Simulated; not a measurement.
**GeOF (doublet): PBE, BLYP, r2SCAN, B97M-V, PBE0, B3LYP, wB97M-V, B2PLYP over vertical spin and charge gaps, def2-QZVPP**

Aim: run GeOF (doublet) with these functionals over vertical spin and charge gaps, and hold them against the top wave-function level at the same points.

Program: an electronic-structure code, Gaussian basis. Level of theory: def2-QZVPP, all electrons in the functionals, frozen cores in the correlation of double hybrids and RPA. These are calculated values, not measurements.

The runs, in order: PBE, BLYP, r2SCAN, B97M-V, PBE0, B3LYP, wB97M-V, B2PLYP, at charge 0, doublet; charge 0, quartet; charge 1, singlet; charge 1, triplet (not every functional at every point).

8 further runs of the same task are left out: 5 that didn't finish, 3 set aside as unsound or not needed.

## Step 1: The system

The geometry is a PBE0/def2-TZVP stationary point (not a proven minimum). No spin-orbit coupling is included. The filled d shell of Ge may be among the frozen orbitals whatever the setting's name suggests.

3 atoms, charge 0, spin multiplicity 2.

Atoms are counted from 1 here; the program's logs count them from 0.

Bond lengths: F1–Ge3 1.740 Å, O2–Ge3 1.672 Å. Angles: F1–Ge3–O2 117.1°.

No dispersion term is added; B97M-V, wB97M-V hold VV10 nonlocal correlation. B3LYP takes the VWN-RPA correlation.

The geometry shown and the zero of energy belong to the point charge 0, doublet. The yardstick, RCCSD(T), and other wave-function levels (R restricted, U unrestricted, valence and pair active spaces) come from earlier runs.

## Step 2: PBE, charge 0, doublet

in.yaml

```yaml
crystal:
  periodic: [false, false, false]
  atoms:
    - {symbol: F, position_ang: [0.000000, 0.534894, 1.467658]}
    - {symbol: O, position_ang: [0.000000, 0.667041, -1.440265]}
    - {symbol: Ge, position_ang: [0.000000, -0.286817, -0.066627]}
basis:
  gaussian: {orbitals: "def2-QZVPP.json"}
magnetization: {spin_polarized: true, initial_magnetization: 1}
hamiltonian: {xc: {name: PBE}}
output: {orbitals: {seedname: orbitals}}
```

Command:

```console
$ dft run in.yaml --threads 1 --pin off --events-out ev --progress --plain --max-ram 2393MiB
```

The program printed:

```text
Functional definition: PBE
  name "PBE"
  cite "Perdew, Burke & Ernzerhof, Phys. Rev. Lett. 77, 3865 (1996) doi:10.1103/PhysRevLett.77.3865"
  parent pbe
  parameter kappa = 0.804
  parameter beta = 0.06672455060314922
  exchange = pbe_x(kappa = kappa, mu = beta*pi^2/3)
  correlation = pbe_c(beta = beta)
866 factors; their error is unknown
mean field evaluation 1: about -61258.7143 eV, gradient 6.3e1 eV
mean field evaluation 2: about -61065.5194 eV, gradient 1.6e2 eV
mean field evaluation 4: about -61270.3300 eV, gradient 2.7e1 eV
mean field evaluation 8: about -61272.4814 eV, gradient 5.4e-1 eV
mean field evaluation 16: about -61272.4732 eV, gradient 6.4e-4 eV
mean field evaluation 32: about -61270.2518 eV, gradient 8.1e0 eV
mean field -61272.47317216 eV, -2251.7218571028 hartree, gradient 2.4e-5 eV, S^2 0.753786; 4 other end points of the search recorded, 0 dependent functions left out
reference -61272.47320433 eV, -2251.7218582851 hartree; 25, 24 occupied and 178, 179 virtual orbitals, 866 factors
Total energy: -61272.47320433 eV, -2251.7218582851 hartree
```

Wall time 21 s (1 thread of Arm Neoverse V1, shared host); peak memory 0.39 GiB.

From the report: ⟨S²⟩ of the determinant 0.754 (pure doublet: 0.75).

## Step 3: PBE, charge 0, quartet

Changes to in.yaml since step 2:

```diff
@@ -8,3 +8,3 @@
   gaussian: {orbitals: "def2-QZVPP.json"}
-magnetization: {spin_polarized: true, initial_magnetization: 1}
+magnetization: {spin_polarized: true, initial_magnetization: 3}
 hamiltonian: {xc: {name: PBE}}
```

The command is unchanged.

The program printed:

```text
Functional definition: PBE
  name "PBE"
  cite "Perdew, Burke & Ernzerhof, Phys. Rev. Lett. 77, 3865 (1996) doi:10.1103/PhysRevLett.77.3865"
  parent pbe
  parameter kappa = 0.804
  parameter beta = 0.06672455060314922
  exchange = pbe_x(kappa = kappa, mu = beta*pi^2/3)
  correlation = pbe_c(beta = beta)
866 factors; their error is unknown
mean field evaluation 1: about -61264.2657 eV, gradient 3.7e1 eV
mean field evaluation 2: about -61239.0196 eV, gradient 8.7e1 eV
mean field evaluation 4: about -61267.3787 eV, gradient 1.4e1 eV
mean field evaluation 8: about -61268.1199 eV, gradient 1.5e-1 eV
mean field evaluation 16: about -61268.1099 eV, gradient 5.1e-4 eV
mean field evaluation 32: about -61268.1944 eV, gradient 1.5e-2 eV
mean field evaluation 64: about -61268.0761 eV, gradient 5.8e0 eV
mean field -61268.19436637 eV, -2251.5646138902 hartree, gradient 4.1e-6 eV, S^2 3.753992; 5 other end points of the search recorded, 0 dependent functions left out
reference -61268.19440433 eV, -2251.5646152855 hartree; 26, 23 occupied and 177, 180 virtual orbitals, 866 factors
Total energy: -61268.19440433 eV, -2251.5646152855 hartree
```

Wall time 29 s (1 thread of Arm Neoverse V1, shared host); peak memory 0.45 GiB.

From the report: ⟨S²⟩ of the determinant 3.754 (pure quartet: 3.75).

From charge 0, doublet: +4.279 eV.

## Step 4: PBE, charge 1, singlet

Changes to in.yaml since step 3:

```diff
@@ -8,3 +8,3 @@
   gaussian: {orbitals: "def2-QZVPP.json"}
-magnetization: {spin_polarized: true, initial_magnetization: 3}
+total_charge: 1
 hamiltonian: {xc: {name: PBE}}
```

Same command.

The program printed:

```text
Functional definition: PBE
  name "PBE"
  cite "Perdew, Burke & Ernzerhof, Phys. Rev. Lett. 77, 3865 (1996) doi:10.1103/PhysRevLett.77.3865"
  parent pbe
  parameter kappa = 0.804
  parameter beta = 0.06672455060314922
  exchange = pbe_x(kappa = kappa, mu = beta*pi^2/3)
  correlation = pbe_c(beta = beta)
866 factors; their error is unknown
mean field evaluation 1: about -61224.3532 eV, gradient 1.5e2 eV
mean field evaluation 2: about -60938.4266 eV, gradient 3.3e2 eV
mean field evaluation 4: about -61192.2629 eV, gradient 1.6e2 eV
mean field evaluation 8: about -61261.3919 eV, gradient 3.5e0 eV
mean field evaluation 16: about -61261.4100 eV, gradient 4.6e-4 eV
mean field evaluation 32: about -61250.5213 eV, gradient 4.5e1 eV
mean field -61261.41004612 eV, -2251.3152947197 hartree, gradient 5.7e-5 eV, S^2 0.000000; 4 other end points of the search recorded, 0 dependent functions left out
reference -61261.41007826 eV, -2251.3152959008 hartree; 24, 24 occupied and 179, 179 virtual orbitals, 866 factors
Total energy: -61261.41007826 eV, -2251.3152959008 hartree
```

Wall time 12 s (1 thread of Arm Neoverse V1, shared host); peak memory 0.36 GiB.

From charge 0, doublet: +11.063 eV.

## Step 5: BLYP, charge 0, doublet

Changes to in.yaml since step 4:

```diff
@@ -8,4 +8,3 @@
   gaussian: {orbitals: "def2-QZVPP.json"}
-total_charge: 1
-hamiltonian: {xc: {name: PBE}}
-output: {orbitals: {seedname: orbitals}}
+magnetization: {spin_polarized: true, initial_magnetization: 1}
+hamiltonian: {xc: {name: BLYP}}
```

The command is unchanged.

The program printed:

```text
Functional definition: BLYP
  name "BLYP"
  cite "Becke, Phys. Rev. A 38, 3098 (1988) doi:10.1103/PhysRevA.38.3098"
  cite "Lee, Yang & Parr, Phys. Rev. B 37, 785 (1988) doi:10.1103/PhysRevB.37.785"
  parameter beta = 0.0042
  parameter a = 0.04918
  parameter b = 0.132
  parameter c = 0.2533
  parameter d = 0.349
  exchange = b88_x(beta = beta)
  correlation = lyp_c(a = a, b = b, c = c, d = d)
866 factors; their error is unknown
mean field evaluation 1: about -61272.1954 eV, gradient 6.6e1 eV
mean field evaluation 2: about -61070.5373 eV, gradient 1.7e2 eV
mean field evaluation 4: about -61284.4985 eV, gradient 3.0e1 eV
mean field evaluation 8: about -61287.1562 eV, gradient 4.9e-1 eV
mean field evaluation 16: about -61287.1479 eV, gradient 7.2e-4 eV
mean field evaluation 32: about -61285.0982 eV, gradient 6.9e0 eV
mean field -61287.14792733 eV, -2252.2611444084 hartree, gradient 3.2e-5 eV, S^2 0.753532; 4 other end points of the search recorded, 0 dependent functions left out
reference -61287.14818607 eV, -2252.2611539171 hartree; 25, 24 occupied and 178, 179 virtual orbitals, 866 factors
Total energy: -61287.14818607 eV, -2252.2611539171 hartree
```

Run time: 22 s. Hardware: 1 thread of Arm Neoverse V1, shared host; peak memory 0.39 GiB.

From the report: ⟨S²⟩ of the determinant 0.754 (pure doublet: 0.75).

## Step 6: BLYP, charge 0, quartet

Changes to in.yaml since step 5:

```diff
@@ -8,3 +8,3 @@
   gaussian: {orbitals: "def2-QZVPP.json"}
-magnetization: {spin_polarized: true, initial_magnetization: 1}
+magnetization: {spin_polarized: true, initial_magnetization: 3}
 hamiltonian: {xc: {name: BLYP}}
```

The command is unchanged.

The program printed, shortened:

```text
Functional definition: BLYP
  name "BLYP"
  cite "Becke, Phys. Rev. A 38, 3098 (1988) doi:10.1103/PhysRevA.38.3098"
  cite "Lee, Yang & Parr, Phys. Rev. B 37, 785 (1988) doi:10.1103/PhysRevB.37.785"
[...]
866 factors; their error is unknown
[...]
mean field -61282.72151336 eV, -2252.0984766952 hartree, gradient 1.8e-6 eV, S^2 3.754059; 6 other end points of the search recorded, 0 dependent functions left out
reference -61282.72178123 eV, -2252.0984865394 hartree; 26, 23 occupied and 177, 180 virtual orbitals, 866 factors
Total energy: -61282.72178123 eV, -2252.0984865394 hartree
```

Run time: 35 s. Hardware: 1 thread of Arm Neoverse V1, shared host; peak memory 0.46 GiB.

From the report: ⟨S²⟩ of the determinant 3.754 (pure quartet: 3.75).

From charge 0, doublet: +4.426 eV.

## Step 7: BLYP, charge 1, singlet

Changes to in.yaml since step 6:

```diff
@@ -8,3 +8,3 @@
   gaussian: {orbitals: "def2-QZVPP.json"}
-magnetization: {spin_polarized: true, initial_magnetization: 3}
+total_charge: 1
 hamiltonian: {xc: {name: BLYP}}
```

Same command.

The program printed:

```text
Functional definition: BLYP
  name "BLYP"
  cite "Becke, Phys. Rev. A 38, 3098 (1988) doi:10.1103/PhysRevA.38.3098"
  cite "Lee, Yang & Parr, Phys. Rev. B 37, 785 (1988) doi:10.1103/PhysRevB.37.785"
  parameter beta = 0.0042
  parameter a = 0.04918
  parameter b = 0.132
  parameter c = 0.2533
  parameter d = 0.349
  exchange = b88_x(beta = beta)
  correlation = lyp_c(a = a, b = b, c = c, d = d)
866 factors; their error is unknown
mean field evaluation 1: about -61236.8555 eV, gradient 1.5e2 eV
mean field evaluation 2: about -60932.7479 eV, gradient 3.5e2 eV
mean field evaluation 4: about -61219.3135 eV, gradient 1.5e2 eV
mean field evaluation 8: about -61276.1144 eV, gradient 4.8e0 eV
mean field evaluation 16: about -61276.1564 eV, gradient 3.6e-4 eV
mean field evaluation 32: about -61265.5800 eV, gradient 4.5e1 eV
mean field -61276.15641599 eV, -2251.8572138171 hartree, gradient 7.7e-5 eV, S^2 0.000000; 4 other end points of the search recorded, 0 dependent functions left out
reference -61276.15667130 eV, -2251.8572231994 hartree; 24, 24 occupied and 179, 179 virtual orbitals, 866 factors
Total energy: -61276.15667130 eV, -2251.8572231994 hartree
```

It took 12 s on 1 thread of Arm Neoverse V1, shared host; peak memory 0.36 GiB.

From charge 0, doublet: +10.992 eV.

## Step 8: r2SCAN, charge 0, doublet

Changes to in.yaml since step 7:

```diff
@@ -8,3 +8,3 @@
   gaussian: {orbitals: "def2-QZVPP.json"}
-total_charge: 1
-hamiltonian: {xc: {name: BLYP}}
+magnetization: {spin_polarized: true, initial_magnetization: 1}
+hamiltonian: {xc: {name: r2SCAN}}
```

The command is unchanged.

The program printed:

```text
Functional definition: r2SCAN
  name "r2SCAN"
  cite "Furness, Kaplan, Ning, Perdew & Sun, J. Phys. Chem. Lett. 11, 8208 (2020) doi:10.1021/acs.jpclett.0c02405"
  cite "Furness, Kaplan, Ning, Perdew & Sun, J. Phys. Chem. Lett. 11, 9248 (2020) doi:10.1021/acs.jpclett.0c03077"
  parent r2scan
  parameter k0 = 0.174
  parameter k1 = 0.065
  parameter a1 = 4.9479
  exchange = r2scan_x(k0 = k0, k1 = k1, a1 = a1)
  correlation = r2scan_c
866 factors; their error is unknown
mean field evaluation 1: about -61270.7280 eV, gradient 5.8e1 eV
mean field evaluation 2: about -61111.6420 eV, gradient 1.5e2 eV
mean field evaluation 4: about -61281.4003 eV, gradient 2.3e1 eV
mean field evaluation 8: about -61282.9903 eV, gradient 1.1e0 eV
mean field evaluation 16: about -61282.9887 eV, gradient 2.7e-3 eV
mean field -61282.98867137 eV, -2252.1082945714 hartree, gradient 3.9e-5 eV, S^2 0.761022; 2 other end points of the search recorded, 0 dependent functions left out
reference -61282.98868324 eV, -2252.1082950076 hartree; 25, 24 occupied and 178, 179 virtual orbitals, 866 factors
Total energy: -61282.98868324 eV, -2252.1082950076 hartree
```

It took 19 s on 1 thread of Arm Neoverse V1, shared host; peak memory 0.41 GiB.

From the report: ⟨S²⟩ of the determinant 0.761 (pure doublet: 0.75).

## Step 9: r2SCAN, charge 0, quartet

Changes to in.yaml since step 8:

```diff
@@ -8,3 +8,3 @@
   gaussian: {orbitals: "def2-QZVPP.json"}
-magnetization: {spin_polarized: true, initial_magnetization: 1}
+magnetization: {spin_polarized: true, initial_magnetization: 3}
 hamiltonian: {xc: {name: r2SCAN}}
```

Same command.

The program printed, shortened:

```text
Functional definition: r2SCAN
  name "r2SCAN"
  cite "Furness, Kaplan, Ning, Perdew & Sun, J. Phys. Chem. Lett. 11, 8208 (2020) doi:10.1021/acs.jpclett.0c02405"
  cite "Furness, Kaplan, Ning, Perdew & Sun, J. Phys. Chem. Lett. 11, 9248 (2020) doi:10.1021/acs.jpclett.0c03077"
  parent r2scan
[...]
866 factors; their error is unknown
[...]
mean field -61279.12041571 eV, -2251.9661387976 hartree, gradient 4.3e-6 eV, S^2 3.758226; 2 other end points of the search recorded, 0 dependent functions left out
reference -61279.12043012 eV, -2251.9661393273 hartree; 26, 23 occupied and 177, 180 virtual orbitals, 866 factors
Total energy: -61279.12043012 eV, -2251.9661393273 hartree
```

Wall time 64 s (1 thread of Arm Neoverse V1, shared host); peak memory 0.5 GiB.

From the report: ⟨S²⟩ of the determinant 3.758 (pure quartet: 3.75).

From charge 0, doublet: +3.868 eV.

## Step 10: r2SCAN, charge 1, singlet

Changes to in.yaml since step 9:

```diff
@@ -8,3 +8,3 @@
   gaussian: {orbitals: "def2-QZVPP.json"}
-magnetization: {spin_polarized: true, initial_magnetization: 3}
+total_charge: 1
 hamiltonian: {xc: {name: r2SCAN}}
```

The command is unchanged.

The program printed, shortened:

```text
Functional definition: r2SCAN
  name "r2SCAN"
  cite "Furness, Kaplan, Ning, Perdew & Sun, J. Phys. Chem. Lett. 11, 8208 (2020) doi:10.1021/acs.jpclett.0c02405"
  cite "Furness, Kaplan, Ning, Perdew & Sun, J. Phys. Chem. Lett. 11, 9248 (2020) doi:10.1021/acs.jpclett.0c03077"
  parent r2scan
[...]
866 factors; their error is unknown
[...]
mean field -61271.62688520 eV, -2251.6907566308 hartree, gradient 6.2e-5 eV, S^2 0.000000; 4 other end points of the search recorded, 0 dependent functions left out
reference -61271.62689452 eV, -2251.6907569731 hartree; 24, 24 occupied and 179, 179 virtual orbitals, 866 factors
Total energy: -61271.62689452 eV, -2251.6907569731 hartree
```

It took 19 s on 1 thread of Arm Neoverse V1, shared host.

From charge 0, doublet: +11.362 eV.

## Step 11: B97M-V, charge 0, doublet

Changes to in.yaml since step 10:

```diff
@@ -8,3 +8,3 @@
   gaussian: {orbitals: "def2-QZVPP.json"}
-total_charge: 1
-hamiltonian: {xc: {name: r2SCAN}}
+magnetization: {spin_polarized: true, initial_magnetization: 1}
+hamiltonian: {xc: {name: B97M-V}}
```

Same command.

The program printed, shortened:

```text
Functional definition: B97M-V
  name "B97M-V"
  cite "Mardirossian & Head-Gordon, J. Chem. Phys. 142, 074111 (2015) doi:10.1063/1.4907719"
  cite "Becke, J. Chem. Phys. 107, 8554 (1997) doi:10.1063/1.475007"
  cite "Vydrov & Van Voorhis, J. Chem. Phys. 133, 244103 (2010) doi:10.1063/1.3521275"
  # Of w^i u^j: cxij and so on, Table III.
[...]
  gx(w, u) = cx00 + cx01*u + cx02*u^2 + (cx10 + cx11*u)*w
  gss(w, u) = css00 + css02*u^2 + css10*w + (css32*w^3 + css42*w^4)*u^2
  gos(w, u) = cos00 + cos01*u + cos03*u^3 + cos10*w + cos32*w^3*u^2
[...]
      + integral(e_c_pw_mod_opposite_spin*gos(b97_w_opposite, b97_u_opposite)) + vv10(b, c)
866 factors; their error is unknown
[...]
mean field -61272.94315300 eV, -2251.7391285801 hartree, gradient 7.0e-5 eV, S^2 0.758156; 4 other end points of the search recorded, 0 dependent functions left out
reference -61272.94319961 eV, -2251.7391302931 hartree; 25, 24 occupied and 178, 179 virtual orbitals, 866 factors
Total energy: -61272.94319961 eV, -2251.7391302931 hartree
```

Run time: 25 s. Hardware: 1 thread of Arm Neoverse V1, shared host; peak memory 0.34 GiB.

From the report: ⟨S²⟩ of the determinant 0.758 (pure doublet: 0.75).

## Step 12: B97M-V, charge 0, quartet

Changes to in.yaml since step 11:

```diff
@@ -8,3 +8,3 @@
   gaussian: {orbitals: "def2-QZVPP.json"}
-magnetization: {spin_polarized: true, initial_magnetization: 1}
+magnetization: {spin_polarized: true, initial_magnetization: 3}
 hamiltonian: {xc: {name: B97M-V}}
```

Same command.

The program printed, shortened:

```text
Functional definition: B97M-V
  name "B97M-V"
  cite "Mardirossian & Head-Gordon, J. Chem. Phys. 142, 074111 (2015) doi:10.1063/1.4907719"
  cite "Becke, J. Chem. Phys. 107, 8554 (1997) doi:10.1063/1.475007"
  cite "Vydrov & Van Voorhis, J. Chem. Phys. 133, 244103 (2010) doi:10.1063/1.3521275"
  # Of w^i u^j: cxij and so on, Table III.
[...]
  gx(w, u) = cx00 + cx01*u + cx02*u^2 + (cx10 + cx11*u)*w
  gss(w, u) = css00 + css02*u^2 + css10*w + (css32*w^3 + css42*w^4)*u^2
  gos(w, u) = cos00 + cos01*u + cos03*u^3 + cos10*w + cos32*w^3*u^2
[...]
      + integral(e_c_pw_mod_opposite_spin*gos(b97_w_opposite, b97_u_opposite)) + vv10(b, c)
866 factors; their error is unknown
[...]
mean field -61268.91051234 eV, -2251.5909317692 hartree, gradient 4.9e-6 eV, S^2 3.756914; 2 other end points of the search recorded, 0 dependent functions left out
reference -61268.91056587 eV, -2251.5909337364 hartree; 26, 23 occupied and 177, 180 virtual orbitals, 866 factors
Total energy: -61268.91056587 eV, -2251.5909337364 hartree
```

It took 90 s on 1 thread of Arm Neoverse V1, shared host; peak memory 0.57 GiB.

From the report: ⟨S²⟩ of the determinant 3.757 (pure quartet: 3.75).

From charge 0, doublet: +4.033 eV.

## Step 13: B97M-V, charge 1, singlet

Changes to in.yaml since step 12:

```diff
@@ -8,3 +8,3 @@
   gaussian: {orbitals: "def2-QZVPP.json"}
-magnetization: {spin_polarized: true, initial_magnetization: 3}
+total_charge: 1
 hamiltonian: {xc: {name: B97M-V}}
```

Same command.

The program printed, shortened:

```text
Functional definition: B97M-V
  name "B97M-V"
  cite "Mardirossian & Head-Gordon, J. Chem. Phys. 142, 074111 (2015) doi:10.1063/1.4907719"
  cite "Becke, J. Chem. Phys. 107, 8554 (1997) doi:10.1063/1.475007"
  cite "Vydrov & Van Voorhis, J. Chem. Phys. 133, 244103 (2010) doi:10.1063/1.3521275"
  # Of w^i u^j: cxij and so on, Table III.
[...]
  gx(w, u) = cx00 + cx01*u + cx02*u^2 + (cx10 + cx11*u)*w
  gss(w, u) = css00 + css02*u^2 + css10*w + (css32*w^3 + css42*w^4)*u^2
  gos(w, u) = cos00 + cos01*u + cos03*u^3 + cos10*w + cos32*w^3*u^2
[...]
      + integral(e_c_pw_mod_opposite_spin*gos(b97_w_opposite, b97_u_opposite)) + vv10(b, c)
866 factors; their error is unknown
[...]
mean field -61261.77928588 eV, -2251.3288640306 hartree, gradient 1.6e-5 eV, S^2 0.000000; 1 other end points of the search recorded, 0 dependent functions left out
reference -61261.77933141 eV, -2251.3288657037 hartree; 24, 24 occupied and 179, 179 virtual orbitals, 866 factors
Total energy: -61261.77933141 eV, -2251.3288657037 hartree
```

Wall time 15 s (1 thread of Arm Neoverse V1, shared host).

From charge 0, doublet: +11.164 eV.

## Step 14: PBE0, charge 0, doublet

Changes to in.yaml since step 13:

```diff
@@ -8,3 +8,4 @@
   gaussian: {orbitals: "def2-QZVPP.json"}
-total_charge: 1
-hamiltonian: {xc: {name: B97M-V}}
+magnetization: {spin_polarized: true, initial_magnetization: 1}
+hamiltonian: {xc: {name: PBE0}}
+output: {orbitals: {seedname: orbitals}}
```

The command is unchanged.

The program printed:

```text
Functional definition: PBE0
  name "PBE0"
  cite "Adamo & Barone, J. Chem. Phys. 110, 6158 (1999) doi:10.1063/1.478522"
  cite "Perdew, Burke & Ernzerhof, Phys. Rev. Lett. 77, 3865 (1996) doi:10.1103/PhysRevLett.77.3865"
  parent pbe
  parameter a = 0.25
  parameter kappa = 0.804
  parameter beta = 0.06672455060314922
  exchange = (1 - a)*pbe_x(kappa = kappa, mu = beta*pi^2/3) + a*exact_x
  correlation = pbe_c(beta = beta)
913 factors; their error is unknown
mean field evaluation 1: about -61262.4927 eV, gradient 5.4e1 eV
mean field evaluation 2: about -61148.6687 eV, gradient 1.4e2 eV
mean field evaluation 4: about -61272.2186 eV, gradient 1.7e1 eV
mean field evaluation 8: about -61273.1255 eV, gradient 8.6e-1 eV
mean field evaluation 16: about -61273.2786 eV, gradient 3.9e-3 eV
mean field evaluation 32: about -61273.0633 eV, gradient 2.0e0 eV
mean field -61273.27860017 eV, -2251.7514560363 hartree, gradient 2.8e-5 eV, S^2 0.762157; 3 other end points of the search recorded, 0 dependent functions left out
reference -61273.27862384 eV, -2251.7514569062 hartree; 25, 24 occupied and 178, 179 virtual orbitals, 913 factors
Total energy: -61273.27862384 eV, -2251.7514569062 hartree
```

It took 16 s on 1 thread of Arm Neoverse V1, shared host; peak memory 0.46 GiB.

From the report: ⟨S²⟩ of the determinant 0.762 (pure doublet: 0.75).

## Step 15: PBE0, charge 0, quartet

Changes to in.yaml since step 14:

```diff
@@ -8,3 +8,3 @@
   gaussian: {orbitals: "def2-QZVPP.json"}
-magnetization: {spin_polarized: true, initial_magnetization: 1}
+magnetization: {spin_polarized: true, initial_magnetization: 3}
 hamiltonian: {xc: {name: PBE0}}
```

The command is unchanged.

The program printed:

```text
Functional definition: PBE0
  name "PBE0"
  cite "Adamo & Barone, J. Chem. Phys. 110, 6158 (1999) doi:10.1063/1.478522"
  cite "Perdew, Burke & Ernzerhof, Phys. Rev. Lett. 77, 3865 (1996) doi:10.1103/PhysRevLett.77.3865"
  parent pbe
  parameter a = 0.25
  parameter kappa = 0.804
  parameter beta = 0.06672455060314922
  exchange = (1 - a)*pbe_x(kappa = kappa, mu = beta*pi^2/3) + a*exact_x
  correlation = pbe_c(beta = beta)
913 factors; their error is unknown
mean field evaluation 1: about -61266.5478 eV, gradient 2.9e1 eV
mean field evaluation 2: about -61261.4857 eV, gradient 5.1e1 eV
mean field evaluation 4: about -61269.1627 eV, gradient 3.8e0 eV
mean field evaluation 8: about -61269.2176 eV, gradient 2.1e-1 eV
mean field evaluation 16: about -61269.3632 eV, gradient 6.3e-4 eV
mean field evaluation 32: about -61269.4593 eV, gradient 6.6e-2 eV
mean field -61269.45866912 eV, -2251.6110761593 hartree, gradient 9.2e-6 eV, S^2 3.756254; 2 other end points of the search recorded, 0 dependent functions left out
reference -61269.45869786 eV, -2251.6110772156 hartree; 26, 23 occupied and 177, 180 virtual orbitals, 913 factors
Total energy: -61269.45869786 eV, -2251.6110772156 hartree
```

Wall time 45 s (1 thread of Arm Neoverse V1, shared host); peak memory 0.67 GiB.

From the report: ⟨S²⟩ of the determinant 3.756 (pure quartet: 3.75).

From charge 0, doublet: +3.820 eV.

(Continued in part 2 of 2.)
